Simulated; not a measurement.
**Molecular dynamics of Be4Tl8F15, charge +1**

Input file:

```yaml
accuracy: low
crystal:
  lattice:
    - [7.68265, 0.0, 0.0]
    - [0.0, 5.83059, 0.0]
    - [0.0, 0.0, 10.35278]
  atoms:
    - { symbol: Be, position: [0.2364, 0.25, 0.4198] }
    - { symbol: Be, position: [0.2636, 0.75, 0.9198] }
    - { symbol: Be, position: [0.7364, 0.25, 0.0802] }
    - { symbol: Be, position: [0.7636, 0.75, 0.5802] }
    - { symbol: Tl, position: [0.1667, 0.25, 0.0901] }
    - { symbol: Tl, position: [0.3333, 0.75, 0.5901] }
    - { symbol: Tl, position: [0.6667, 0.25, 0.4099] }
    - { symbol: Tl, position: [0.8333, 0.75, 0.9099] }
    - { symbol: Tl, position: [0.9892, 0.25, 0.693] }
    - { symbol: Tl, position: [0.5108, 0.75, 0.193] }
    - { symbol: Tl, position: [0.4892, 0.25, 0.807] }
    - { symbol: Tl, position: [0.0108, 0.75, 0.307] }
    - { symbol: F, position: [0.3085, 0.0336, 0.3523] }
    - { symbol: F, position: [0.1915, 0.9664, 0.8523] }
    - { symbol: F, position: [0.8085, 0.4664, 0.1477] }
    - { symbol: F, position: [0.6915, 0.9664, 0.6477] }
    - { symbol: F, position: [0.8085, 0.0336, 0.1477] }
    - { symbol: F, position: [0.1915, 0.5336, 0.8523] }
    - { symbol: F, position: [0.3085, 0.4664, 0.3523] }
    - { symbol: F, position: [0.0352, 0.25, 0.4139] }
    - { symbol: F, position: [0.4648, 0.75, 0.9139] }
    - { symbol: F, position: [0.5352, 0.25, 0.0861] }
    - { symbol: F, position: [0.9648, 0.75, 0.5861] }
    - { symbol: F, position: [0.3016, 0.25, 0.5612] }
    - { symbol: F, position: [0.1984, 0.75, 0.0612] }
    - { symbol: F, position: [0.8016, 0.25, 0.9388] }
    - { symbol: F, position: [0.6984, 0.75, 0.4388] }
total_charge: 1
basis:
  ecutwfc: 420.0
kpoints:
  mp_grid: { grid: [2, 2, 1] }
hamiltonian:
  xc: pbe
scf:
  occupations: { method: fermi_dirac, width: 0.05 }
  lower_state_search: "off"
md:
  timestep: 1
  n_steps: 290
  ensemble: nvt_langevin
  temperature: 900.0
  initial_velocities: maxwell_boltzmann
  seed: 815088
  friction: 0.005
```

Launched with:

```bash
$ dft run input.yaml --threads 2 --pin off --max-ram 5120MiB --backend cpu --events-out ev --progress --plain --runs-dir out
```

It starts from an unrelaxed structure (largest force component 2.71 eV/Å).

Output, in part (step lines):

```
md step     0: t =     0.00 fs  T =   866.7 K  F+E_penalty+E_count = -104077.36058649 eV  E_kin = 3.024684 eV  (11 SCF iters)
md step     1: t =     1.00 fs  T =   877.2 K  F+E_penalty+E_count = -104077.35376232 eV  E_kin = 3.061307 eV  (8 SCF iters)
md step     2: t =     2.00 fs  T =   893.3 K  F+E_penalty+E_count = -104077.33631384 eV  E_kin = 3.117728 eV  (8 SCF iters)
md step     3: t =     3.00 fs  T =   854.9 K  F+E_penalty+E_count = -104077.31016391 eV  E_kin = 2.983569 eV  (8 SCF iters)
md step     4: t =     4.00 fs  T =   854.5 K  F+E_penalty+E_count = -104077.27985062 eV  E_kin = 2.982149 eV  (8 SCF iters)
md step     5: t =     5.00 fs  T =   829.9 K  F+E_penalty+E_count = -104077.25369716 eV  E_kin = 2.896322 eV  (5 SCF iters)
md step     6: t =     6.00 fs  T =   814.4 K  F+E_penalty+E_count = -104077.23395849 eV  E_kin = 2.842374 eV  (6 SCF iters)
md step     7: t =     7.00 fs  T =   859.5 K  F+E_penalty+E_count = -104077.22348051 eV  E_kin = 2.999546 eV  (5 SCF iters)
[... lines left out ...]
md step   290: t =   290.00 fs  T =   851.5 K  F+E_penalty+E_count = -104076.11141974 eV  E_kin = 2.971891 eV  (9 SCF iters)
```

The steps, from the saved trajectory:

```
time (fs)  T (K)  potential energy less start (eV)
        0    867                             0.000
        9    858                             0.109
       18   1007                            -0.131
       27    818                             0.731
       36    677                             1.263
       45    839                             0.751
       54    880                             0.455
       63    827                             0.876
       72    686                             1.434
       81    675                             1.321
       90    854                             0.868
       99    676                             1.283
      108    697                             1.281
      117    642                             1.560
      126    813                             1.034
      135    769                             1.144
      144    826                             1.526
      153    833                             1.449
      162    919                             1.308
      171    914                             1.326
      180    729                             2.068
      189    794                             2.023
      198    778                             1.780
      207    819                             1.365
      216    806                             1.330
      225    726                             1.482
      234    863                             0.936
      243    762                             1.301
      252    654                             1.757
      261    558                             1.950
      270    608                             1.928
      279    929                             1.189
      288    840                             1.194
```

All steps were run. The mean temperature of the second half is 13 % below the set value. A run of 0.29 ps of so small a system gives no equilibrium averages. Limits of this set-up: coarse k mesh, no spin, though dangling bonds at a vacancy may carry it, a small cell, in which the defect meets its images, a typed lattice constant that wasn't relaxed here, low accuracy level, charged cell in a uniform background, uncorrected.

Mean squared displacements from the first frame to the last, about the centre of mass: Be 0.12 Å², Tl 0.23 Å², F 0.18 Å².

Last frame:

```xyz
27
Lattice="7.6826 0.0000 0.0000 0.0000 5.8306 0.0000 0.0000 0.0000 10.3528" Properties=species:S:1:pos:R:3
Be 2.187 1.423 4.540
Be 1.972 4.790 9.467
Be 5.999 1.837 0.758
Be 6.087 4.628 5.655
Tl 1.408 1.571 1.419
Tl 2.634 4.297 6.273
Tl 5.436 1.667 3.567
Tl 6.347 5.090 9.277
Tl 7.581 1.976 7.065
Tl 3.901 4.368 1.610
Tl 3.682 1.868 8.578
Tl 0.377 4.216 3.446
F 2.814 0.359 3.666
F 1.701 5.993 8.565
F 6.548 3.038 1.679
F 5.399 5.758 6.075
F 6.539 0.558 1.423
F 1.014 3.560 9.051
F 2.643 2.842 3.547
F 0.705 1.081 4.399
F 3.559 4.546 9.318
F 4.432 1.837 0.702
F 7.477 4.339 5.991
F 2.602 1.481 6.003
F 1.460 4.939 0.691
F 6.526 1.799 9.541
F 5.524 3.912 4.423
```

Run time: 18 min on 2 threads of Intel(R) Xeon(R) CPU @ 2.60GHz (Ice Lake) (shared host), peak memory 1.2 GiB.
